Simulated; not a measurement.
# Cl: further runs on the relaxed cell, part 4 of 4

This session takes Cl and sets out to relax it again with other functionals.

DFT PBE+D3(BJ), scalar-relativistic, plane waves, PAW. Steps at another level of theory say so in their titles or inputs.

### 5 Relaxing with r2SCAN

input.yaml

```yaml
crystal:
  lattice:
    - [3.2922195699, -2.0343234774, 0.0]
    - [3.2922195699, 2.0343234774, 0.0]
    - [0.0, 0.0, 8.0987698046]
  atoms:
    - { symbol: Cl, position: [0.8756465291, 0.1243534709, 0.1088043944] }
    - { symbol: Cl, position: [0.6243534709, 0.3756465291, 0.6088043944] }
    - { symbol: Cl, position: [0.1243534709, 0.8756465291, 0.8911956056] }
    - { symbol: Cl, position: [0.3756465291, 0.6243534709, 0.3911956056] }
basis:
  ecutwfc: 500
kpoints:
  mp_grid: { grid: [8, 8, 4] }
hamiltonian:
  xc: r2scan
scf:
  occupations: { method: gaussian, width: 0.02 }
output:
  forces: true
  stress: true
  eigenvalues: true
relax:
  adjacent_minimum: "off"
  f_tol: 0.005
  max_steps: 50
  cell: { stress_tol: 0.05 }
```

Command:

```console
> dft run input.yaml --threads 2 --pin off --max-ram 5120MiB --backend cpu --events-out ev --progress --plain --runs-dir out
```

Standard output:

```text
Warning: RAYON_NUM_THREADS=2 ignored (pool sized by the plan → 2); use --threads N
Engine: dft, aarch64-unknown-linux-gnu
Pseudopotentials: kind: paw
Pseudopotential: Cl, paw, valence charge 7, recommended cutoff 500 eV (meta_gga), Cl.paw
Functional definition: r2SCAN
  parameter k0 = 0.174
  parameter k1 = 0.065
  parameter a1 = 4.9479
  exchange = r2scan_x(k0 = k0, k1 = k1, a1 = a1)
  correlation = r2scan_c
Crystal: 4 atoms, lattice volume = 108.482 Å³
Basis set: ecut = 500 eV, 2759 PW (Γ), exchange–correlation on 120×120×240 points (64 copies of the dense FFT grid, shifted against one another)
Bands: 18, of which v1, the nominal top of the filled ones, is band 14 counted from 1 (13 counted from 0)
Symmetry: 8 space group operations
Space group: Cmce (ITA 64), of the structure as read, at distance tolerance 4.8e-5 Å
k-points: 63 of 256
Non-local potential: Cl, projectors of the file, l = 0: 2, l = 1: 2, l = 2: 2
PAW form: soft (Blöchl's): semilocal exchange-correlation on the pseudo side does not see the compensation charge
PAW frozen core: Cl, regenerated for the run's functional (the file was generated under x = pbe(κ = 0.804, μ = 0.2195149727645171), c = pbe(β = 0.06672455060314922))
PAW one-centre angular grid: Cl, 302 points (default); XC on 160 Gauss nodes
Initial density: superposition of atomic densities (neutral atoms: chi_scale 0, normalization atom), corrected by the library's trained network
Initial wavefunctions: pseudopotential atomic-orbital guess
Functional: x = r2scan, c = r2scan; τ floored in thin density (d = 2e-4 eV/Å³)
SCF iter   1: F=—  HF=-4334.481123 eV  |F-HF|=—  |Δ(HF+E_count)|=         —  Δρ=5.51e-3  dr2=2.38e-2  dr2_τ=6.88e-2  ethr=1.77e-3  ⟨swp⟩=7.0  Hψ=6796  notcnv=0
preconditioner: auto → Resta (q_TF=auto, 2.177 Å⁻¹)  ε∞=3.4  [insulator: Δε(μ)=2.541 eV  Ē_g=12.092 eV  σ=0.020 eV  W_gap=1.00  n_scr=22 (ndim 8)  ℏωp=18.9 eV  f_vac=0.006  D(μ)=0.00/eV (n_scr^D=0)  ε∞_Penn≈3.4]
SCF iter   2: F=—  HF=-4334.489319 eV  |F-HF|=—  |Δ(HF+E_count)|=   8.20e-3  Δρ=2.70e-3  dr2=4.65e-3  dr2_τ=1.56e-4  ethr=8.48e-5  ⟨swp⟩=2.3  Hψ=2612  notcnv=0
SCF iter   3: F=—  HF=-4334.488137 eV  |F-HF|=—  |Δ(HF+E_count)|=   1.18e-3  Δρ=3.91e-4  dr2=6.43e-5  dr2_τ=9.99e-6  ethr=1.66e-5  ⟨swp⟩=2.0  Hψ=2016  notcnv=0
SCF iter   4: F=—  HF=-4334.488208 eV  |F-HF|=—  |Δ(HF+E_count)|=   7.08e-5  Δρ=7.87e-5  dr2=4.77e-6  dr2_τ=4.12e-7  ethr=2.30e-7  ⟨swp⟩=2.9  Hψ=1996  notcnv=0
SCF iter   5: F=—  HF=-4334.488211 eV  |F-HF|=—  |Δ(HF+E_count)|=   3.62e-6  Δρ=1.25e-5  dr2=1.56e-7  dr2_τ=1.21e-8  ethr=1.70e-8  ⟨swp⟩=2.0  Hψ=1859  notcnv=0
SCF iter   6: F=-4334.488212 eV  HF=-4334.488212 eV  |F-HF|=5.94e-9  |Δ(HF+E_count)|=   1.93e-7  Δρ=2.06e-6  dr2=4.43e-9  dr2_τ=4.37e-10  ethr=3.57e-10  ⟨swp⟩=5.0  Hψ=5086  notcnv=0
SCF 1 converged in 6 iterations: F = -4334.488212 eV  dr2 = 4.43e-9
relax step   1: F+E_penalty+E_count = -4334.48821154 eV  Δ(F+E_penalty+E_count) = +0.000e0 eV  max|allowed force component| = 2.464e-1 eV/Å  Δτ_max = 0.0000 Å  P = -0.173 GPa  Ω = 108.482 Å³  (6 SCF iters, dr2 threshold 1.00e-7 eV, accepted)
Crystal: 4 atoms, lattice volume = 110.693 Å³
Basis set: ecut = 500 eV, 2795 PW (Γ), exchange–correlation on 120×120×240 points (64 copies of the dense FFT grid, shifted against one another)
Initial density: handed on by an earlier stage of this run
Initial wavefunctions: those handed on with the density
iter 1 solved again at ethr=2.10e-5 eV; its pass at ethr=3.10e-3 eV (dr2=5.88e-3 eV) is discarded
SCF iter   1: F=—  HF=-4334.468571 eV  |F-HF|=—  |Δ(HF+E_count)|=         —  Δρ=3.44e-3  dr2=5.69e-3  dr2_τ=2.10e-2  ethr=2.10e-5  ⟨swp⟩=2.0  Hψ=7731  notcnv=0
preconditioner: auto → Resta (q_TF=auto, 2.170 Å⁻¹)  ε∞=3.4  [insulator: Δε(μ)=2.633 eV  Ē_g=12.127 eV  σ=0.020 eV  W_gap=1.00  n_scr=22 (ndim 8)  ℏωp=18.7 eV  f_vac=0.007  D(μ)=0.00/eV (n_scr^D=0)  ε∞_Penn≈3.4]
SCF iter   2: F=—  HF=-4334.497961 eV  |F-HF|=—  |Δ(HF+E_count)|=   2.94e-2  Δρ=1.73e-3  dr2=1.17e-3  dr2_τ=3.08e-5  ethr=2.03e-5  ⟨swp⟩=2.6  Hψ=2319  notcnv=0
SCF iter   3: F=—  HF=-4334.498253 eV  |F-HF|=—  |Δ(HF+E_count)|=   2.92e-4  Δρ=2.93e-4  dr2=4.78e-5  dr2_τ=2.57e-6  ethr=4.18e-6  ⟨swp⟩=2.0  Hψ=1929  notcnv=0
SCF iter   4: F=—  HF=-4334.498285 eV  |F-HF|=—  |Δ(HF+E_count)|=   3.24e-5  Δρ=5.12e-5  dr2=2.14e-6  dr2_τ=2.15e-7  ethr=1.71e-7  ⟨swp⟩=2.9  Hψ=2203  notcnv=0
SCF iter   5: F=-4334.498288 eV  HF=-4334.498288 eV  |F-HF|=2.03e-7  |Δ(HF+E_count)|=   2.17e-6  Δρ=1.34e-5  dr2=1.59e-7  dr2_τ=8.52e-9  ethr=1.43e-9  ⟨swp⟩=6.8  Hψ=5740  notcnv=0
SCF 2 converged in 5 iterations: F = -4334.498288 eV  dr2 = 1.59e-7
relax step   2: F+E_penalty+E_count = -4334.49828782 eV  Δ(F+E_penalty+E_count) = -1.008e-2 eV  max|allowed force component| = 6.438e-2 eV/Å  Δτ_max = 0.0203 Å  P = -0.067 GPa  Ω = 110.693 Å³  energy of the carried Pulay correction = -1.688e-4 eV  (5 SCF iters, dr2 threshold 4.00e-7 eV, accepted)
Crystal: 4 atoms, lattice volume = 111.830 Å³
Basis set: ecut = 500 eV, 2827 PW (Γ), exchange–correlation on 120×120×240 points (64 copies of the dense FFT grid, shifted against one another)
iter 1 solved again at ethr=7.16e-6 eV; its pass at ethr=3.10e-3 eV (dr2=2.00e-3 eV) is discarded
SCF iter   1: F=—  HF=-4334.491961 eV  |F-HF|=—  |Δ(HF+E_count)|=         —  Δρ=2.00e-3  dr2=1.83e-3  dr2_τ=7.77e-3  ethr=7.16e-6  ⟨swp⟩=2.1  Hψ=7417  notcnv=0
preconditioner: auto → Resta (q_TF=auto, 2.166 Å⁻¹)  ε∞=3.3  [insulator: Δε(μ)=2.667 eV  Ē_g=12.150 eV  σ=0.020 eV  W_gap=1.00  n_scr=22 (ndim 8)  ℏωp=18.6 eV  f_vac=0.009  D(μ)=0.00/eV (n_scr^D=0)  ε∞_Penn≈3.3]
SCF iter   2: F=—  HF=-4334.499856 eV  |F-HF|=—  |Δ(HF+E_count)|=   7.89e-3  Δρ=1.06e-3  dr2=4.47e-4  dr2_τ=8.38e-6  ethr=6.54e-6  ⟨swp⟩=2.0  Hψ=2259  notcnv=0
SCF iter   3: F=—  HF=-4334.499931 eV  |F-HF|=—  |Δ(HF+E_count)|=   7.49e-5  Δρ=1.33e-4  dr2=1.17e-5  dr2_τ=1.06e-6  ethr=1.60e-6  ⟨swp⟩=2.3  Hψ=1854  notcnv=0
SCF iter   4: F=—  HF=-4334.499941 eV  |F-HF|=—  |Δ(HF+E_count)|=   1.04e-5  Δρ=2.78e-5  dr2=6.71e-7  dr2_τ=7.95e-8  ethr=4.16e-8  ⟨swp⟩=2.1  Hψ=1827  notcnv=0
SCF iter   5: F=-4334.499942 eV  HF=-4334.499942 eV  |F-HF|=5.16e-8  |Δ(HF+E_count)|=   5.62e-7  Δρ=7.15e-6  dr2=5.16e-8  dr2_τ=2.35e-9  ethr=9.25e-10  ⟨swp⟩=6.0  Hψ=5384  notcnv=0
SCF 3 converged in 5 iterations: F = -4334.499942 eV  dr2 = 5.16e-8
relax step   3: F+E_penalty+E_count = -4334.49994173 eV  Δ(F+E_penalty+E_count) = -1.654e-3 eV  max|allowed force component| = 3.231e-2 eV/Å  Δτ_max = 0.0126 Å  P = +0.086 GPa  Ω = 111.830 Å³  energy of the carried Pulay correction = -2.533e-4 eV  (5 SCF iters, dr2 threshold 2.59e-7 eV, accepted)
Crystal: 4 atoms, lattice volume = 112.200 Å³
Basis set: ecut = 500 eV, 2835 PW (Γ), exchange–correlation on 120×120×240 points (64 copies of the dense FFT grid, shifted against one another)
iter 1 solved again at ethr=9.37e-7 eV; its pass at ethr=3.10e-3 eV (dr2=2.62e-4 eV) is discarded
SCF iter   1: F=—  HF=-4334.499412 eV  |F-HF|=—  |Δ(HF+E_count)|=         —  Δρ=6.49e-4  dr2=2.08e-4  dr2_τ=7.04e-4  ethr=9.37e-7  ⟨swp⟩=3.6  Hψ=7592  notcnv=0
preconditioner: auto → Resta (q_TF=auto, 2.165 Å⁻¹)  ε∞=3.3  [insulator: Δε(μ)=2.649 eV  Ē_g=12.140 eV  σ=0.020 eV  W_gap=1.00  n_scr=22 (ndim 8)  ℏωp=18.5 eV  f_vac=0.009  D(μ)=0.00/eV (n_scr^D=0)  ε∞_Penn≈3.3]
SCF iter   2: F=—  HF=-4334.500184 eV  |F-HF|=—  |Δ(HF+E_count)|=   7.71e-4  Δρ=3.51e-4  dr2=5.60e-5  dr2_τ=9.07e-7  ethr=7.44e-7  ⟨swp⟩=2.0  Hψ=2258  notcnv=0
SCF iter   3: F=—  HF=-4334.500193 eV  |F-HF|=—  |Δ(HF+E_count)|=   9.42e-6  Δρ=3.59e-5  dr2=7.85e-7  dr2_τ=1.39e-7  ethr=2.00e-7  ⟨swp⟩=2.0  Hψ=1892  notcnv=0
SCF iter   4: F=-4334.500195 eV  HF=-4334.500195 eV  |F-HF|=8.95e-8  |Δ(HF+E_count)|=   1.68e-6  Δρ=9.15e-6  dr2=5.98e-8  dr2_τ=5.19e-9  ethr=4.50e-10  ⟨swp⟩=6.8  Hψ=5849  notcnv=0
SCF 4 converged in 4 iterations: F = -4334.500195 eV  dr2 = 5.98e-8
relax step   4: F+E_penalty+E_count = -4334.50019483 eV  Δ(F+E_penalty+E_count) = -2.531e-4 eV  max|allowed force component| = 3.363e-3 eV/Å  Δτ_max = 0.0036 Å  P = -0.015 GPa  Ω = 112.200 Å³  energy of the carried Pulay correction = -2.806e-4 eV  (4 SCF iters, dr2 threshold 1.26e-7 eV, accepted)
Crystal: 4 atoms, lattice volume = 112.067 Å³
iter 1 solved again at ethr=2.21e-7 eV; its pass at ethr=3.10e-3 eV (dr2=6.18e-5 eV) is discarded
SCF iter   1: F=—  HF=-4334.500161 eV  |F-HF|=—  |Δ(HF+E_count)|=         —  Δρ=3.36e-4  dr2=5.41e-5  dr2_τ=1.95e-4  ethr=2.21e-7  ⟨swp⟩=3.2  Hψ=7606  notcnv=0
preconditioner: auto → Resta (q_TF=auto, 2.165 Å⁻¹)  ε∞=3.3  [insulator: Δε(μ)=2.641 eV  Ē_g=12.144 eV  σ=0.020 eV  W_gap=1.00  n_scr=22 (ndim 8)  ℏωp=18.6 eV  f_vac=0.008  D(μ)=0.00/eV (n_scr^D=0)  ε∞_Penn≈3.3]
SCF iter   2: F=—  HF=-4334.500263 eV  |F-HF|=—  |Δ(HF+E_count)|=   1.02e-4  Δρ=1.87e-4  dr2=1.60e-5  dr2_τ=1.45e-7  ethr=1.93e-7  ⟨swp⟩=2.0  Hψ=2263  notcnv=0
SCF iter   3: F=—  HF=-4334.500264 eV  |F-HF|=—  |Δ(HF+E_count)|=   1.62e-6  Δρ=1.60e-5  dr2=1.78e-7  dr2_τ=4.34e-8  ethr=5.73e-8  ⟨swp⟩=2.0  Hψ=2016  notcnv=0
SCF iter   4: F=—  HF=-4334.500265 eV  |F-HF|=—  |Δ(HF+E_count)|=   1.14e-6  Δρ=5.75e-6  dr2=2.09e-8  dr2_τ=1.77e-9  ethr=6.34e-10  ⟨swp⟩=2.0  Hψ=1978  notcnv=0
SCF iter   5: F=—  HF=-4334.500265 eV  |F-HF|=—  |Δ(HF+E_count)|=   4.66e-8  Δρ=7.22e-7  dr2=7.99e-10  dr2_τ=5.72e-11  ethr=7.48e-11  ⟨swp⟩=2.0  Hψ=1975  notcnv=0
SCF iter   6: F=—  HF=-4334.500265 eV  |F-HF|=—  |Δ(HF+E_count)|=   1.10e-9  Δρ=1.65e-7  dr2=4.42e-11  dr2_τ=1.68e-12  ethr=2.85e-12  ⟨swp⟩=2.0  Hψ=1837  notcnv=0
SCF iter   7: F=-4334.500265 eV  HF=-4334.500265 eV  |F-HF|=2.73e-12  |Δ(HF+E_count)|=  2.09e-11  Δρ=3.04e-8  dr2=1.15e-12  dr2_τ=1.25e-13  ethr=1.00e-12  ⟨swp⟩=4.0  Hψ=3987  notcnv=0
SCF 5 converged in 7 iterations: F = -4334.500265 eV  dr2 = 1.15e-12
relax step   5: F+E_penalty+E_count = -4334.50026540 eV  Δ(F+E_penalty+E_count) = -7.057e-5 eV  max|allowed force component| = 2.194e-3 eV/Å  Δτ_max = 0.0020 Å  P = -0.019 GPa  Ω = 112.067 Å³  energy of the carried Pulay correction = -2.708e-4 eV  (7 SCF iters, accepted)
Crystal: 4 atoms, lattice volume = 111.848 Å³
Basis set: ecut = 500 eV, 2819 PW (Γ), exchange–correlation on 120×120×240 points (64 copies of the dense FFT grid, shifted against one another)
iter 1 solved again at ethr=6.23e-8 eV; its pass at ethr=3.10e-3 eV (dr2=1.74e-5 eV) is discarded
SCF iter   1: F=—  HF=-4334.500202 eV  |F-HF|=—  |Δ(HF+E_count)|=         —  Δρ=1.66e-4  dr2=1.51e-5  dr2_τ=5.75e-5  ethr=6.23e-8  ⟨swp⟩=3.0  Hψ=7625  notcnv=0
preconditioner: auto → Resta (q_TF=auto, 2.166 Å⁻¹)  ε∞=3.3  [insulator: Δε(μ)=2.638 eV  Ē_g=12.147 eV  σ=0.020 eV  W_gap=1.00  n_scr=22 (ndim 8)  ℏωp=18.6 eV  f_vac=0.008  D(μ)=0.00/eV (n_scr^D=0)  ε∞_Penn≈3.3]
SCF iter   2: F=—  HF=-4334.500306 eV  |F-HF|=—  |Δ(HF+E_count)|=   1.05e-4  Δρ=9.40e-5  dr2=4.99e-6  dr2_τ=6.58e-8  ethr=5.39e-8  ⟨swp⟩=2.0  Hψ=2268  notcnv=0
SCF iter   3: F=—  HF=-4334.500309 eV  |F-HF|=—  |Δ(HF+E_count)|=   2.90e-6  Δρ=1.14e-5  dr2=8.69e-8  dr2_τ=1.89e-8  ethr=1.78e-8  ⟨swp⟩=2.2  Hψ=1976  notcnv=0
SCF iter   4: F=—  HF=-4334.500306 eV  |F-HF|=—  |Δ(HF+E_count)|=   3.86e-6  Δρ=3.65e-6  dr2=8.98e-9  dr2_τ=7.04e-10  ethr=3.10e-10  ⟨swp⟩=2.0  Hψ=2016  notcnv=0
SCF iter   5: F=—  HF=-4334.500306 eV  |F-HF|=—  |Δ(HF+E_count)|=   1.99e-8  Δρ=7.56e-7  dr2=5.58e-10  dr2_τ=3.20e-11  ethr=3.21e-11  ⟨swp⟩=2.0  Hψ=1890  notcnv=0
SCF iter   6: F=-4334.500306 eV  HF=-4334.500306 eV  |F-HF|=1.64e-11  |Δ(HF+E_count)|=  9.41e-10  Δρ=9.63e-8  dr2=1.75e-11  dr2_τ=4.50e-13  ethr=1.00e-12  ⟨swp⟩=3.0  Hψ=5002  notcnv=0
SCF 6 converged in 6 iterations: F = -4334.500306 eV  dr2 = 1.75e-11
relax step   6: F+E_penalty+E_count = -4334.50030553 eV  Δ(F+E_penalty+E_count) = -4.013e-5 eV  max|allowed force component| = 1.816e-3 eV/Å  Δτ_max = 0.0007 Å  P = -0.008 GPa  Ω = 111.848 Å³  energy of the carried Pulay correction = -2.547e-4 eV  (6 SCF iters, accepted)
Basis set: ecut = 500 eV, 2819 PW (Γ), exchange–correlation on 120×120×256 points (64 copies of the dense FFT grid, shifted against one another)
Initial wavefunctions: pseudopotential atomic-orbital guess (no wavefunctions were taken with the density)
iter 1 solved again at ethr=3.94e-7 eV; its pass at ethr=3.10e-3 eV (dr2=1.10e-4 eV) is discarded
SCF iter   1: F=—  HF=-4334.500543 eV  |F-HF|=—  |Δ(HF+E_count)|=         —  Δρ=5.32e-5  dr2=1.59e-7  dr2_τ=6.30e-7  ethr=3.94e-7  ⟨swp⟩=3.0  Hψ=9898  notcnv=0
preconditioner: auto → Resta (q_TF=auto, 2.166 Å⁻¹)  ε∞=3.3  [insulator: Δε(μ)=2.638 eV  Ē_g=12.146 eV  σ=0.020 eV  W_gap=1.00  n_scr=22 (ndim 8)  ℏωp=18.6 eV  f_vac=0.008  D(μ)=0.00/eV (n_scr^D=0)  ε∞_Penn≈3.3]
SCF iter   2: F=—  HF=-4334.500562 eV  |F-HF|=—  |Δ(HF+E_count)|=   1.86e-5  Δρ=2.74e-5  dr2=4.36e-8  dr2_τ=2.82e-7  ethr=5.69e-10  ⟨swp⟩=2.0  Hψ=2016  notcnv=0
SCF iter   3: F=—  HF=-4334.500563 eV  |F-HF|=—  |Δ(HF+E_count)|=   8.83e-7  Δρ=1.04e-6  dr2=6.71e-10  dr2_τ=1.80e-10  ethr=1.56e-10  ⟨swp⟩=2.0  Hψ=2016  notcnv=0
SCF iter   4: F=—  HF=-4334.500563 eV  |F-HF|=—  |Δ(HF+E_count)|=   1.14e-9  Δρ=3.97e-7  dr2=4.06e-11  dr2_τ=5.86e-11  ethr=2.40e-12  ⟨swp⟩=2.1  Hψ=1876  notcnv=0
SCF iter   5: F=-4334.500563 eV  HF=-4334.500563 eV  |F-HF|=1.82e-12  |Δ(HF+E_count)|=  1.95e-10  Δρ=4.97e-8  dr2=1.04e-12  dr2_τ=9.35e-13  ethr=1.00e-12  ⟨swp⟩=4.8  Hψ=4629  notcnv=0
SCF 7 converged in 5 iterations: F = -4334.500563 eV  dr2 = 1.04e-12
relax step   7: F+E_penalty+E_count = -4334.50056274 eV  Δ(F+E_penalty+E_count) = -2.572e-4 eV  max|allowed force component| = 1.814e-3 eV/Å  Δτ_max = 0.0000 Å  P = -0.008 GPa  Ω = 111.848 Å³  stress off target by 1.00e-2 GPa  SCF on the basis re-selected at this cell (its energy is not comparable with the rows above)  (5 SCF iters)
basis re-selected at this cell: Δ(F+E_penalty+E_count) = -2.572e-4 eV, ΔP = +0.000 GPa vs the last step (what re-selecting the basis moved, of the pressure what is left beyond the Pulay correction that the steps carried, after the strain that the cell walked since its last selection, with what the two solves' SCF thresholds leave and, on support functions, any second-order correction that the steps lacked; it is no measure of the basis error at this ecutwfc). The dense FFT grid was sized anew with the basis: this SCF ran on 30×30×64 points, the steps before it on 30×30×60, so part of this shift can come from that change (see relax.cell in the input reference). This SCF's stress stands 1.00e-2 GPa from its target on what of the cell is left free (relax.cell.stress_tol is 5.00e-2 GPa) and its largest allowed force component is 1.81e-3 eV/Å (relax.f_tol is 5.00e-3 eV/Å): within both
SCF converged after 5 iterations
Free energy (F): -4334.500563 eV
Harris-Foulkes:  -4334.500563 eV  (|F-HF|=1.82e-12)
Internal energy: -4334.500563 eV  (E = F + TS)
E sigma→0 (E₀):  -4334.500563 eV
Fermi energy:    1.767163 eV
--- Per-component energies (eV) ---
  E_band       = -158.435968
  E_kinetic    = 636.703632
  E_local      = -1091.736155  (includes V_loc(G=0)·N_el)
  E_nonlocal   = 113.935771
  E_hartree    = 333.276384
  E_xc         = -411.769719
  E_vxc        = -532.746059  (∫ρ·V_xc dr)
  E_paw        = -2664.519183  (= ΣΔE_a)
  E_vpaw       = 20.338909  (= ΣTr[D̂ρ^β])
  E_aug_tail   = 0.000146  (compensation charges beyond the density's cutoff)
  E_vtau       = 28.515031  (kinetic-family band-sum trace: ∫τ·v_τ [+ j·A + Jᵃ·Aᵃ] dr)
  E_ewald      = -1249.845811
  E_core_change = -0.545627  (= ΣΔE_core)
  E_smearing   = -0.000000  (= −TS)
  E_closure    = 0.000000  (closes the sum)
  Σ components = -4334.500563   (vs F -4334.500563, Δ=0.00e0)
--- Forces (eV/Å), atoms counted from 1 ---
  atom   1  Cl    -0.00000000    -0.00031843    -0.00181440
  atom   2  Cl     0.00000000     0.00031843    -0.00181440
  atom   3  Cl     0.00000000     0.00031843     0.00181440
  atom   4  Cl    -0.00000000    -0.00031843     0.00181440
  max |Σ_I F_I| component: 0.00e0 eV/Å
--- Stress (GPa, compression-positive) ---
       -0.004131       0.000000       0.000000
        0.000000      -0.008484       0.000000
        0.000000       0.000000      -0.010012
  P = ⅓ Tr σ = -0.0075 GPa (-0.075 kbar)
--- Band table (eV; the first three rows and the last of 63) ---
  k-point 0: bands = ["-17.0800", "-16.7977", "-12.9656", "-12.1446", "-5.3698", "-4.0754", "-2.3095", "-2.2027", "-2.0610", "-1.9421", "-0.4129", "0.0999", "0.3087", "0.4479", "3.0864", "4.0127", "7.8440", "8.0775"]
  k-point 1: bands = ["-17.0428", "-16.8438", "-12.8486", "-12.2700", "-5.1980", "-4.3017", "-2.2430", "-2.1266", "-2.0445", "-1.9605", "-0.4103", "-0.0222", "0.3301", "0.4285", "3.1999", "3.8454", "8.0018", "8.1975"]
  k-point 2: bands = ["-16.9477", "-16.9477", "-12.5635", "-12.5635", "-4.7723", "-4.7723", "-2.1203", "-2.1203", "-2.0034", "-2.0034", "-0.2736", "-0.2736", "0.3803", "0.3803", "3.4972", "3.4972", "8.2397", "8.2397"]
  k-point 62: bands = ["-16.7657", "-16.7657", "-12.4394", "-12.4394", "-4.7142", "-4.7142", "-3.4543", "-3.4543", "-2.3964", "-2.3964", "-0.3738", "-0.3738", "-0.2913", "-0.2913", "3.4511", "3.4511", "9.8590", "9.8590"]
--- Relaxed structure (6 steps of the walk, 6 accepted, 1 SCFs on fresh bases) ---
  F+E_penalty+E_count = -4334.50056274 eV   max|allowed force component| = 1.814e-3 eV/Å   (the final SCF, on the basis selected at the relaxed cell)
  cell:  # Å, volume = 111.8482 Å³
    - [3.2696176490994486, -2.0669070114787833, 0.0]
    - [3.2696176490994486, 2.0669070114787833, 0.0]
    - [0.0, 0.0, 8.275248228116189]
  atoms:
    - { symbol: Cl, position: [0.880825501072575, 0.11917449892742499, 0.10592975099162641] }
    - { symbol: Cl, position: [0.6191744989274253, 0.38082550107257496, 0.6059297509916265] }
    - { symbol: Cl, position: [0.11917449892742499, 0.880825501072575, 0.8940702490083737] }
    - { symbol: Cl, position: [0.38082550107257496, 0.6191744989274253, 0.39407024900837356] }
```

Wall time 2 min (2 threads of Arm Neoverse N1, shared host); peak memory 0.67 GiB.

Relaxation path:

| step | E - E(step 1) (eV/cell) | largest force component (eV/Å) | pressure (GPa) | volume (Å³) |
| --- | --- | --- | --- | --- |
| 1 | 0.0000 | 0.2464 | -0.17 | 108.48 |
| 2 | -0.0101 | 0.0644 | -0.07 | 110.69 |
| 3 | -0.0117 | 0.0323 | 0.09 | 111.83 |
| 4 | -0.0120 | 0.0034 | -0.02 | 112.20 |
| 5 | -0.0121 | 0.0022 | -0.02 | 112.07 |
| 6 | -0.0121 | 0.0018 | -0.01 | 111.85 |
| 7 | -0.0124 | 0.0018 | -0.01 | 111.85 |

Step 1 is the start. Step 7 repeats the geometry before it on a plane-wave basis chosen anew for that cell, so its energy need not be comparable with the rows above.

Lengths and angles in the start's conventional setting:

|  | before | after | change |
| --- | --- | --- | --- |
| a (Å) | 6.584 | 6.539 | -0.7 % |
| b (Å) | 4.069 | 4.134 | +1.6 % |
| c (Å) | 8.099 | 8.275 | +2.2 % |
| volume (Å³/atom) | 27.12 | 27.96 | +3.1 % |
| shortest distance (Å) | 2.032 | 2.011 | -1.0 % |
| space group (0.01 Å) | Cmce | Cmce | same |

The run keeps the 8 symmetry operations of the start, so it could not have lowered the symmetry.

### 6 One structure, several functionals

Lengths are those of the vectors of the cell that was run.

```csv
functional,a (Å),b (Å),c (Å),volume (Å³/atom),against the listed cell,gap on the mesh (eV)
PBE+D3(BJ),3.870,3.870,8.099,27.12,-6.6 %,2.19
PBEsol,3.976,3.976,7.999,26.93,-7.3 %,2.02
PBE,4.515,4.515,8.327,35.58,+22.5 %,2.31
LDA,3.608,3.608,7.794,22.38,-23.0 %,1.86
r2SCAN,3.868,3.868,8.275,27.96,-3.7 %,2.64
```

### 7 Reading

What follows sums up all 4 parts.

The volumes rise in the order LDA, PBEsol, PBE+D3(BJ), r2SCAN, PBE, over 59.0 %. r2SCAN comes nearest to the reported cell (-3.7 %).
